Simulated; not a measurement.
# TePt: testing the settings of optics runs

Aim: run 3 optics inputs for TePt as typed, and read from each log whether it ends well.

The COD entry's cell or inner coordinates are ideal or old and differ from later refinements, so a difference from it is no clean test against experiment.

Method: plane waves, PAW; the settings change from run to run, as each input shows.

4 further runs of the same task are left out: 4 that didn't finish.

## 1. The structure to begin with

Symmetry: R-3m, No. 166, trigonal system. The conventional cell has a = 3.966 Å, b = 3.966 Å, c = 20.156 Å, α = 90.00°, β = 90.00°, γ = 120.00°. Te (site symmetry 3m) is surrounded by 3 Pt at 2.60 Å. Around Pt (site symmetry 3m) lie 3 Te at 2.60 Å and 3 Pt at 2.72 Å.

As a file:

```
CELL_PARAMETERS angstrom
1.98313 1.14496 6.71865
-1.98313 1.14496 6.71865
0.00000 -2.28992 6.71865
ATOMIC_POSITIONS crystal
Te 0.59778 0.59778 0.59778
Te 0.40222 0.40222 0.40222
Pt 0.86991 0.86991 0.86991
Pt 0.13009 0.13009 0.13009
```

The cell was relaxed beforehand with r2SCAN+rVV10; those runs aren't shown. No run includes spin-orbit coupling, which matters for Pt, Te.

## 2. Input 1

Contents of input.yaml:

```yaml
crystal:
  lattice:
    - [1.983126191, 1.1449584402, 6.7186549195]
    - [-1.983126191, 1.1449584402, 6.7186549195]
    - [0.0, -2.2899168804, 6.7186549195]
  atoms:
    - { symbol: Te, position: [0.5977817096, 0.5977817096, 0.5977817096] }
    - { symbol: Te, position: [0.4022182904, 0.4022182904, 0.4022182904] }
    - { symbol: Pt, position: [0.8699064093, 0.8699064093, 0.8699064093] }
    - { symbol: Pt, position: [0.1300935907, 0.1300935907, 0.1300935907] }
kpoints:
  mp_grid: { grid: [1, 1, 1] }
hamiltonian:
  xc: r2scan
scf:
  occupations: { method: fermi_dirac, width: 0.02 }
output:
  optics:
    e_range: [0, 10]
    de: 0.05
    sigma: 0.03
    scissors: 0
    scheme: gaussian
    drude_damping: 0.2
    bands: { spectra_wanted_up_to: 10 }
```

Started as:

```console
> dft run input.yaml --threads 4 --pin off --max-ram 3686MiB --backend cpu --events-out ev --progress --plain --runs-dir out
```

Standard output:

```text
Warning: RAYON_NUM_THREADS=4 ignored (pool sized by the plan → 4); use --threads N
basis.fft_grid_basis auto: the FFT boxes are laid along the combinations [[1, 0, -1], [0, 1, -1], [0, 0, 1]] of the cell's own vectors, 3.966, 3.966 and 7.098 Å long. The dense box has 30×30×54 points. Along the cell's own vectors, as sized, it would have 54×54×54, 3.24 times as many. Of the 12 symmetry operations that the crystal satisfies within crystal.symmetry.tolerance (time reversal apart; of a slab, those that keep its plane) the dense box along the cell's own vectors carries 12, and the one as laid loses 8 of those. basis.fft_grid_basis: typed keeps the cell's own vectors: state it where this run's energies or levels are differenced outside the engine with another run's, or held beside a run that keeps those vectors.
Engine: dft, aarch64-unknown-linux-gnu
Pseudopotentials: kind: paw
Pseudopotential: Te, paw, valence charge 16, recommended cutoff 500 eV (meta_gga), Te.paw
Pseudopotential: Pt, paw, valence charge 18, recommended cutoff 500 eV (meta_gga), Pt.paw
Functional definition: r2SCAN
  parameter k0 = 0.174
  parameter k1 = 0.065
  parameter a1 = 4.9479
  exchange = r2scan_x(k0 = k0, k1 = k1, a1 = a1)
  correlation = r2scan_c
Crystal: 4 atoms, lattice volume = 91.532 Å³
Basis set: ecut = 500 eV, 2317 PW (Γ), FFT grids on a1−a3, a2−a3, a3, exchange–correlation on 120×120×216 points (64 copies of the dense FFT grid, shifted against one another)
Bands: 41, of which v1, the nominal top of the filled ones, is band 34 counted from 1 (33 counted from 0)
Symmetry: 12 space group operations
Space group: R-3m (ITA 166), of the structure as read, at distance tolerance 4.5e-5 Å
k-points: 1
Non-local potential: Te, projectors of the file, l = 0: 2, l = 1: 2, l = 2: 2, l = 3: 2
Non-local potential: Pt, projectors of the file, l = 0: 3, l = 1: 2, l = 2: 2, l = 3: 1
PAW form: soft (Blöchl's): semilocal exchange-correlation on the pseudo side does not see the compensation charge
PAW frozen core: Te, regenerated for the run's functional (the file was generated under x = pbe(κ = 0.804, μ = 0.2195149727645171), c = pbe(β = 0.06672455060314922))
PAW frozen core: Pt, regenerated for the run's functional (the file was generated under x = pbe(κ = 0.804, μ = 0.2195149727645171), c = pbe(β = 0.06672455060314922))
PAW one-centre angular grid: Te, 590 points (default); XC on 160 Gauss nodes
PAW one-centre angular grid: Pt, 590 points (default); XC on 160 Gauss nodes
Initial density: superposition of atomic densities (neutral atoms: chi_scale 0, normalization atom), corrected by the library's trained network
Initial wavefunctions: pseudopotential atomic-orbital guess
Functional: x = r2scan, c = r2scan; τ floored in thin density (d = 2e-4 eV/Å³)
SCF iter   1: F=—  HF=-39053.233940 eV  |F-HF|=—  |Δ(HF+E_count)|=         —  Δρ=4.09e-2  dr2=2.60e0  dr2_τ=1.01e-1  ethr=1.77e-3  ⟨swp⟩=6.0  Hψ=159  notcnv=0
preconditioner: auto → Resta (q_TF=auto, 2.596 Å⁻¹)  ε∞=6.9  [insulator: Δε(μ)=0.640 eV  Ē_g=9.023 eV  σ=0.020 eV  W_gap=1.00  n_scr=28 (ndim 8)  ℏωp=22.0 eV  f_vac=0.022  D(μ)=0.00/eV (n_scr^D=0)  ε∞_Penn≈6.9]
SCF iter   2: F=—  HF=-39053.048585 eV  |F-HF|=—  |Δ(HF+E_count)|=   1.85e-1  Δρ=2.39e-2  dr2=6.65e-1  dr2_τ=1.58e-2  ethr=1.77e-3  ⟨swp⟩=4.0  Hψ=81  notcnv=0  defer=2
SCF iter   3: F=—  HF=-39052.990991 eV  |F-HF|=—  |Δ(HF+E_count)|=   5.76e-2  Δρ=5.53e-3  dr2=4.00e-2  dr2_τ=2.24e-3  ethr=9.78e-4  ⟨swp⟩=3.0  Hψ=54  notcnv=0  defer=2
SCF iter   4: F=—  HF=-39052.994813 eV  |F-HF|=—  |Δ(HF+E_count)|=   3.82e-3  Δρ=1.54e-3  dr2=5.25e-3  dr2_τ=2.83e-4  ethr=5.88e-5  ⟨swp⟩=3.0  Hψ=74  notcnv=0  defer=2
SCF iter   5: F=—  HF=-39052.995051 eV  |F-HF|=—  |Δ(HF+E_count)|=   2.38e-4  Δρ=8.26e-4  dr2=7.35e-4  dr2_τ=1.44e-4  ethr=7.72e-6  ⟨swp⟩=2.0  Hψ=53  notcnv=0  defer=2
SCF iter   6: F=—  HF=-39052.995039 eV  |F-HF|=—  |Δ(HF+E_count)|=   1.17e-5  Δρ=2.30e-4  dr2=5.47e-5  dr2_τ=5.98e-6  ethr=1.08e-6  ⟨swp⟩=2.0  Hψ=52  notcnv=0  defer=2
SCF iter   7: F=—  HF=-39052.995095 eV  |F-HF|=—  |Δ(HF+E_count)|=   5.61e-5  Δρ=5.35e-5  dr2=2.94e-6  dr2_τ=2.12e-7  ethr=8.04e-8  ⟨swp⟩=2.0  Hψ=55  notcnv=0  defer=2
SCF iter   8: F=—  HF=-39052.995124 eV  |F-HF|=—  |Δ(HF+E_count)|=   2.91e-5  Δρ=1.12e-5  dr2=1.38e-7  dr2_τ=7.01e-9  ethr=4.33e-9  ⟨swp⟩=2.0  Hψ=65  notcnv=0  defer=2
SCF iter   9: F=—  HF=-39052.995125 eV  |F-HF|=—  |Δ(HF+E_count)|=   7.02e-8  Δρ=2.90e-6  dr2=9.13e-9  dr2_τ=4.75e-10  ethr=2.03e-10  ⟨swp⟩=2.0  Hψ=56  notcnv=0  defer=2
SCF iter  10: F=—  HF=-39052.995125 eV  |F-HF|=—  |Δ(HF+E_count)|=   2.54e-9  Δρ=7.92e-7  dr2=8.18e-10  dr2_τ=3.77e-11  ethr=1.34e-11  ⟨swp⟩=2.0  Hψ=65  notcnv=0  defer=2
SCF iter  11: F=—  HF=-39052.995125 eV  |F-HF|=—  |Δ(HF+E_count)|=  2.69e-10  Δρ=2.65e-7  dr2=1.09e-10  dr2_τ=3.23e-12  ethr=1.20e-12  ⟨swp⟩=2.0  Hψ=66  notcnv=0  defer=2
SCF iter  12: F=—  HF=-39052.995125 eV  |F-HF|=—  |Δ(HF+E_count)|=  4.37e-11  Δρ=8.99e-8  dr2=1.04e-11  dr2_τ=3.65e-13  ethr=1.00e-12  ⟨swp⟩=1.0  Hψ=39  notcnv=0  defer=2
SCF iter  13: F=-39052.995125 eV  HF=-39052.995125 eV  |F-HF|=2.91e-11  |Δ(HF+E_count)|=  1.46e-11  Δρ=1.92e-8  dr2=5.08e-13  dr2_τ=3.65e-14  ethr=1.00e-12  ⟨swp⟩=10.0  Hψ=105  notcnv=0
SCF 1 converged in 13 iterations: F = -39052.995125 eV  dr2 = 5.08e-13
NSCF: frozen V_eff on 1 k-points
Optics k sum: 0 of 1 k-points
[...]
WARN: output.optics: on 179 of the rows wanted, those up to 10.000 eV, the energy-loss function is not bounded in the bands left out, and is left empty along some axis. In full: what the bands over the 50 summed would add to eps1, eps2 and the energy-loss function is held between a lower and an upper bound (20 Lanczos steps). eps1, eps2 and their loss function (loss_summed_bands) are given on every row as the summed bands alone make them. Along an axis, on a row where the two bounds hold the loss function to about 1 % of the greater of itself and 0.5 % of |1/eps|, its cell (loss_completed) is given, with the completed eps1 and eps2 that it is formed of (a cell that is left empty reads nan in the table and null in the record). The two bounds hold it so along every axis on 21 of the 200 rows up to 10.000 eV; on the other 179, the lowest at 1.100 eV, those cells are left empty along some axis; the steps ended with no row wanted left that a further step could bound, as where the summed bands' own error is too great, or, of a sum inside the cells of its k-points, where these part, or are assumed to part, too far in what the bands left out add (a denser output.optics.nscf_kmesh narrows that). The run works to bound the rows up to 10.000 eV and no higher ones: a peak of the loss function over that energy may be left empty with no warning. To have the run work for it, set output.optics.bands.spectra_wanted_up_to to a higher energy. perfect_screening_sum, loss_f_sum_n_eff and, beside carriers, perfect_screening_limit are those of loss_summed_bands: over the bounded function the two sums would run over rows that are not all bounded, and lack what the bands left out lay past the top of the energy grid. Bounded is said of the bands left out alone, which are those that the basis at basis.ecutwfc holds: it says nothing of that cutoff, of the k-point mesh, of what the sum inside its cells errs by (eps2_relative_error), of the factors of all_electron_strengths, nor of how far the SCF is converged. The bands left out are taken at the k-points, and what their mean over the points' cells stands off that by is in neither bound: what is assumed of it, which the test of a row counts in, is 0.48 % of |eps| at the most among the values given; a lone k-point or star has no spread of its own, and two or three are taken to part by no less than one; an output.optics.nscf_kmesh whose points fall into four stars or more gives its own (unshifted, two points a side of a simple cubic cell, which gave two of 64 atoms their empty rows back, and three of a face- or body-centred one)
SCF converged after 13 iterations
Free energy (F): -39052.995125 eV
Harris-Foulkes:  -39052.995125 eV  (|F-HF|=2.91e-11)
Internal energy: -39052.993440 eV  (E = F + TS)
E sigma→0 (E₀):  -39052.994282 eV
Entropy (-TS):   -0.001685 eV (-0.421 meV/atom)
Fermi energy:    15.789788 eV
--- Per-component energies (eV) ---
  E_band       = -955.221163
  E_kinetic    = 1666.012747
  E_local      = -7128.286985  (includes V_loc(G=0)·N_el)
  E_nonlocal   = -211.734214
  E_hartree    = 3477.081124
  E_xc         = -735.958923
  E_vxc        = -906.177765  (∫ρ·V_xc dr)
  E_paw        = -28337.890278  (= ΣΔE_a)
  E_vpaw       = -1386.513522  (= ΣTr[D̂ρ^β])
  E_aug_tail   = 0.000243  (compensation charges beyond the density's cutoff)
  E_vtau       = 57.316106  (kinetic-family band-sum trace: ∫τ·v_τ [+ j·A + Jᵃ·Aᵃ] dr)
  E_ewald      = -7782.323876
  E_core_change = 0.106722  (= ΣΔE_core)
  E_smearing   = -0.001685  (= −TS)
  E_closure    = 0.000000  (closes the sum)
  Σ components = -39052.995125   (vs F -39052.995125, Δ=0.00e0)
--- Band table (eV) ---
  k-point 0: bands = ["-86.2235", "-86.1986", "-40.1279", "-40.1279", "-39.9854", "-39.9854", "-39.6142", "-39.5009", "-22.6745", "-22.6720", "-22.6667", "-22.6667", "-22.6584", "-22.6584", "-22.6299", "-22.6299", "-22.6279", "-22.6279", "0.8849", "2.4915", "7.5201", "8.4457", "8.4457", "8.9944", "8.9944", "9.7208", "11.1621", "11.1621", "11.9875", "11.9875", "12.4943", "15.3498", "15.3498", "15.6744", "15.9052", "17.5160", "17.5160", "19.6017", "20.8171", "21.0451", "21.0451"]
```

It took 18 s on 4 threads of Arm Neoverse V2, shared host; peak memory 0.85 GiB.

optics.tsv begins:

```
# eps2_relative_error = 0.2009
# drude_weight_relative_error = 0.8508
# drude_damping_ev = 2e-1
# drude_plasma_energy_squared_ev2(xx yy zz xy xz yz) = 46.631369 46.631369 27.377850 0.000000 -0.000000 0.000000
# drude_plasma_energy_ev(xx yy zz) = 6.828717 6.828717 5.232385
# f_sum_n_eff(xx yy zz) = 28.986851 28.986851 27.852573 of n_electrons = 68.000000
# n_bands = 50
# n_bands_set_by = photon_energy
# valid_up_to_ev = 11.256414
```

The dielectric function from optics.tsv (yy equals xx), one row in 7 (narrow peaks fall between the rows):

```tsv
E (eV)	ε₂ xx	ε₂ zz	ε₁ xx	ε₁ zz
0.05	4408.70	2579.10	-1024.50	-606.57
0.40	143.17	76.34	-183.36	-100.07
0.75	57.83	36.28	-51.51	-15.92
1.10	30.54	27.90	-26.37	-6.38
1.45	26.74	23.08	-13.08	-3.89
1.80	24.17	22.49	-10.29	-2.44
2.15	16.16	13.79	-11.89	-4.53
2.50	11.03	11.11	-8.08	-1.93
2.85	10.65	11.07	-4.43	0.05
3.20	8.14	10.85	-3.36	-0.74
3.55	8.17	9.22	-1.66	-0.53
3.90	8.04	8.23	-0.85	0.98
4.25	9.13	10.19	-0.84	-0.97
4.60	7.58	8.07	-0.72	-1.80
4.95	8.39	7.15	-0.22	-2.55
5.30	9.17	5.59	-1.91	-2.17
5.65	7.21	4.50	-2.03	-1.01
6.00	7.17	4.70	-2.36	-0.05
6.35	6.43	5.99	-2.99	-0.92
6.70	5.24	4.61	-2.84	-0.79
7.05	4.44	4.37	-2.67	-0.29
7.40	3.55	4.31	-2.39	-0.59
7.75	3.01	4.02	-1.51	-0.51
8.10	3.26	4.03	-1.14	-0.59
8.45	3.24	3.90	-0.65	-0.44
8.80	3.66	4.17	-0.77	-0.92
9.15	3.27	3.10	-1.43	-1.25
9.50	3.16	3.17	-0.97	-1.08
9.85	3.10	2.73	-1.74	-0.64
```

What is wrong: The run ends without an error, but its result can't be used. The mesh is a single k point. Fix: use a mesh like that of the sound run.

## 3. Input 2

Changes to input.yaml since step 2:

```diff
@@ -11,5 +11,5 @@
 kpoints:
-  mp_grid: { grid: [1, 1, 1] }
+  mp_grid: { grid: [4, 4, 4] }
 hamiltonian:
-  xc: r2scan
+  xc: pbesol
 scf:
@@ -18,3 +18,3 @@
   optics:
-    e_range: [0, 10]
+    e_range: [0.5, 30]
     de: 0.05
@@ -22,4 +22,8 @@
     scissors: 0
-    scheme: gaussian
+    scheme: fermi_dirac
     drude_damping: 0.2
-    bands: { spectra_wanted_up_to: 10 }
+    bands: scf
+  write_density: true
+  write_potential: true
+  elf: true
+  volumetric_format: npy
```

Started as:

```console
> dft run input.yaml --threads 4 --pin off --max-ram 3686MiB --backend cpu --events-out ev --progress --plain --runs-dir out
```

Standard output:

```text
Warning: RAYON_NUM_THREADS=4 ignored (pool sized by the plan → 4); use --threads N
basis.fft_grid_basis auto: the FFT boxes are laid along the combinations [[1, -1, 0], [0, 1, 0], [0, -1, 1]] of the cell's own vectors, 3.966, 7.098 and 3.966 Å long. The dense box has 27×48×27 points. Along the cell's own vectors, as sized, it would have 48×48×48, 3.16 times as many. Of the 12 symmetry operations that the crystal satisfies within crystal.symmetry.tolerance (time reversal apart; of a slab, those that keep its plane) the dense box along the cell's own vectors carries 12, and the one as laid loses 8 of those. basis.fft_grid_basis: typed keeps the cell's own vectors: state it where this run's energies or levels are differenced outside the engine with another run's, or held beside a run that keeps those vectors. Those combinations have planes normal to reciprocal vector 3, as the cell's own vectors have. Each planar average written beside output.write_density, output.write_potential has a row for each plane of the box: 27. The volumetric files lie along those combinations, not along the cell's own vectors: a cube or XSF file states them, and fields.json those of NumPy files.
[... 2 set-up lines as earlier in the session ...]
Pseudopotential: Te, paw, valence charge 16, recommended cutoff 420 eV (normal), Te.paw
Pseudopotential: Pt, paw, valence charge 18, recommended cutoff 420 eV (normal), Pt.paw
Functional definition: PBEsol
  exchange = pbesol_x
  correlation = pbesol_c
Crystal: 4 atoms, lattice volume = 91.532 Å³
Basis set: ecut = 420 eV, 1799 PW (Γ), FFT grids on a1−a2, a2, −a2+a3
Bands: 41, of which v1, the nominal top of the filled ones, is band 34 counted from 1 (33 counted from 0)
[... 2 set-up lines as earlier in the session ...]
k-points: 13 of 64
[... 3 set-up lines as earlier in the session ...]
PAW frozen core: Te, regenerated for the run's functional, and the local potential with it (the file was generated under x = pbe(κ = 0.804, μ = 0.2195149727645171), c = pbe(β = 0.06672455060314922))
PAW frozen core: Pt, regenerated for the run's functional, and the local potential with it (the file was generated under x = pbe(κ = 0.804, μ = 0.2195149727645171), c = pbe(β = 0.06672455060314922))
PAW one-centre angular grid: Te, 590 points (default); XC on 64 Gauss nodes
PAW one-centre angular grid: Pt, 590 points (default); XC on 64 Gauss nodes
[... 2 set-up lines as earlier in the session ...]
Functional: x = pbesol(κ = 0.804, μ = 0.12345679012345678), c = pbesol(β = 0.046)
SCF iter   1: F=—  HF=-38571.971381 eV  |F-HF|=—  |Δ(HF+E_count)|=         —  Δρ=5.82e-3  dr2=2.18e-2  ethr=1.77e-3  ⟨swp⟩=6.6  Hψ=2150  notcnv=0
preconditioner: auto → LDOS  [insulator: Δε(μ)=0.150 eV  Ē_g=8.753 eV  σ=0.020 eV  W_gap=0.95  n_scr=28 (ndim 8)  ℏωp=22.0 eV  f_vac=0.022  D(μ)=0.49/eV (n_scr^D=2)  ε∞_Penn≈7.3  β→1.0]
SCF iter   2: F=—  HF=-38571.970984 eV  |F-HF|=—  |Δ(HF+E_count)|=   3.97e-4  Δρ=3.68e-3  dr2=1.38e-2  ethr=3.21e-5  ⟨swp⟩=3.0  Hψ=1148  notcnv=0  defer=29
SCF iter   3: F=—  HF=-38571.966652 eV  |F-HF|=—  |Δ(HF+E_count)|=   4.33e-3  Δρ=9.47e-4  dr2=1.18e-3  ethr=2.03e-5  ⟨swp⟩=2.8  Hψ=940  notcnv=0  defer=29
SCF iter   4: F=—  HF=-38571.966327 eV  |F-HF|=—  |Δ(HF+E_count)|=   3.25e-4  Δρ=1.50e-4  dr2=1.79e-5  ethr=1.74e-6  ⟨swp⟩=2.2  Hψ=803  notcnv=0  defer=29
SCF iter   5: F=—  HF=-38571.966330 eV  |F-HF|=—  |Δ(HF+E_count)|=   3.42e-6  Δρ=4.17e-5  dr2=2.02e-6  ethr=2.63e-8  ⟨swp⟩=2.0  Hψ=836  notcnv=0  defer=29
SCF iter   6: F=—  HF=-38571.966322 eV  |F-HF|=—  |Δ(HF+E_count)|=   8.68e-6  Δρ=1.06e-5  dr2=5.55e-8  ethr=2.96e-9  ⟨swp⟩=2.1  Hψ=843  notcnv=0  defer=29
SCF iter   7: F=—  HF=-38571.966322 eV  |F-HF|=—  |Δ(HF+E_count)|=   1.48e-8  Δρ=2.90e-6  dr2=4.76e-9  ethr=8.16e-11  ⟨swp⟩=2.0  Hψ=837  notcnv=0  defer=29
SCF iter   8: F=—  HF=-38571.966322 eV  |F-HF|=—  |Δ(HF+E_count)|=   1.68e-9  Δρ=5.70e-7  dr2=1.84e-10  ethr=7.00e-12  ⟨swp⟩=2.0  Hψ=782  notcnv=0  defer=29
SCF iter   9: F=—  HF=-38571.966322 eV  |F-HF|=—  |Δ(HF+E_count)|=  9.46e-11  Δρ=1.49e-7  dr2=2.95e-11  ethr=1.00e-12  ⟨swp⟩=2.3  Hψ=770  notcnv=0  defer=29
SCF iter  10: F=-38571.966322 eV  HF=-38571.966322 eV  |F-HF|=7.28e-12  |Δ(HF+E_count)|=  7.28e-12  Δρ=3.65e-8  dr2=6.26e-13  ethr=1.00e-12  ⟨swp⟩=8.1  Hψ=1480  notcnv=0
SCF 1 converged in 10 iterations: F = -38571.966322 eV  dr2 = 6.26e-13
Optics k sum: 0 of 13 k-points
[...]
SCF converged after 10 iterations
Free energy (F): -38571.966322 eV
Harris-Foulkes:  -38571.966322 eV  (|F-HF|=7.28e-12)
Internal energy: -38571.965302 eV  (E = F + TS)
E sigma→0 (E₀):  -38571.965812 eV
Entropy (-TS):   -0.001019 eV (-0.255 meV/atom)
Fermi energy:    14.204631 eV
--- Per-component energies (eV) ---
  E_band       = -947.327470
  E_kinetic    = 1641.035717
  E_local      = -7081.048499  (includes V_loc(G=0)·N_el)
  E_nonlocal   = -210.133912
  E_hartree    = 3431.594906
  E_xc         = -768.759795
  E_vxc        = -814.981969  (∫ρ·V_xc dr)
  E_paw        = -27803.653376  (= ΣΔE_a)
  E_vpaw       = -1345.388560  (= ΣTr[D̂ρ^β])
  E_aug_tail   = -0.000061  (compensation charges beyond the density's cutoff)
  E_ewald      = -7782.323876
  E_core_change = 1.323593  (= ΣΔE_core)
  E_smearing   = -0.001019  (= −TS)
  E_closure    = 0.000000  (closes the sum)
  Σ components = -38571.966322   (vs F -38571.966322, Δ=0.00e0)
--- Band table (eV; the first three rows and the last of 13) ---
  k-point 0: bands = ["-84.2482", "-84.2267", "-38.5660", "-38.5660", "-38.4355", "-38.4355", "-38.3635", "-38.2620", "-23.0295", "-23.0295", "-23.0262", "-23.0262", "-23.0027", "-23.0027", "-23.0004", "-23.0004", "-22.9939", "-22.9920", "0.9380", "2.4330", "7.4392", "8.7296", "8.7296", "9.4145", "9.4145", "9.8297", "11.1869", "11.1869", "12.2537", "12.2537", "12.4841", "14.9161", "14.9161", "15.0280", "15.4006", "17.0361", "17.0361", "18.7938", "20.2726", "20.6082", "20.6082"]
  k-point 1: bands = ["-84.2454", "-84.2294", "-38.5738", "-38.5647", "-38.4725", "-38.4287", "-38.3279", "-38.2652", "-23.0296", "-23.0281", "-23.0269", "-23.0244", "-23.0039", "-23.0029", "-23.0008", "-22.9991", "-22.9927", "-22.9906", "1.5246", "2.6492", "7.8845", "8.3915", "8.9003", "9.3821", "9.8866", "10.1505", "10.5324", "10.7070", "11.9525", "12.1013", "12.3775", "12.5896", "13.6886", "14.5398", "15.4037", "15.9015", "17.4344", "18.5696", "19.5464", "20.8730", "21.7939"]
  k-point 2: bands = ["-84.2410", "-84.2338", "-38.5809", "-38.5610", "-38.5007", "-38.4225", "-38.2971", "-38.2747", "-23.0296", "-23.0279", "-23.0266", "-23.0227", "-23.0051", "-23.0028", "-23.0013", "-22.9979", "-22.9914", "-22.9893", "2.3456", "2.8435", "7.6457", "7.9362", "9.2767", "9.7413", "9.9298", "10.2049", "10.9990", "11.2190", "11.3874", "11.6829", "11.7116", "12.2376", "12.3726", "13.1752", "14.5310", "15.5803", "16.1413", "17.9547", "19.0201", "22.6758", "23.3896"]
  k-point 12: bands = ["-84.2482", "-84.2267", "-38.5660", "-38.5660", "-38.4355", "-38.4355", "-38.3635", "-38.2620", "-23.0296", "-23.0296", "-23.0261", "-23.0261", "-23.0032", "-23.0032", "-22.9999", "-22.9999", "-22.9944", "-22.9915", "1.5138", "1.5899", "8.7541", "8.7541", "8.7806", "9.3229", "9.3593", "9.3593", "11.1990", "11.1990", "12.2686", "12.2686", "12.5289", "12.5783", "15.4520", "15.4520", "16.1842", "16.1842", "17.6753", "18.7293", "19.0426", "21.0144", "21.0144"]
```

Run time: 35 s. Hardware: 4 threads of Arm Neoverse V2, shared host; peak memory 0.78 GiB.

From the head of optics.tsv:

```
# eps2_relative_error = 0.0075
# drude_weight_relative_error = 0.0500
# drude_damping_ev = 2e-1
# drude_plasma_energy_squared_ev2(xx yy zz xy xz yz) = 44.367839 44.367839 25.583662 0.000000 0.000000 0.000000
# drude_plasma_energy_ev(xx yy zz) = 6.660919 6.660919 5.058029
# f_sum_n_eff(xx yy zz) = 20.422829 20.422829 18.106297 of n_electrons = 68.000000
# n_bands = 41
# valid_up_to_ev = 5.501890
```

The dielectric function from optics.tsv (yy equals xx), one row in 7 (narrow peaks fall between the rows), cut at 5.5 eV, above which the bands summed leave lines out:

```csv
E (eV),ε₂ xx,ε₂ zz,ε₁ xx,ε₁ zz
0.50,100.87,52.07,-115.42,-58.85
0.85,37.77,29.73,-38.31,-12.15
1.20,31.50,24.55,-14.57,-1.54
1.55,25.20,21.12,-9.46,1.39
1.90,28.83,24.51,-12.43,-5.52
2.25,16.61,13.34,-11.46,-3.50
2.60,12.99,12.53,-8.23,-3.29
2.95,10.16,10.04,-7.11,-2.09
3.30,8.84,9.02,-3.13,-0.98
3.65,9.49,10.37,-2.48,0.85
4.00,9.00,10.43,-3.57,-2.11
4.35,6.97,8.24,-2.68,-2.65
4.70,7.95,7.49,-0.89,-2.41
5.05,8.62,6.47,-2.58,-2.23
5.40,7.66,5.96,-3.06,-1.52
```

Tallest peaks of ε₂ in the range shown (mean of the periodic axes): 29.9 at 1.35 eV, 28.5 at 1.85 eV. At the low end of the range, 0.50 eV, ε₂ stands higher still (84.6). The bands are partly filled, so the low end hangs on the mesh and the damping.

[end of part 1 of 2]
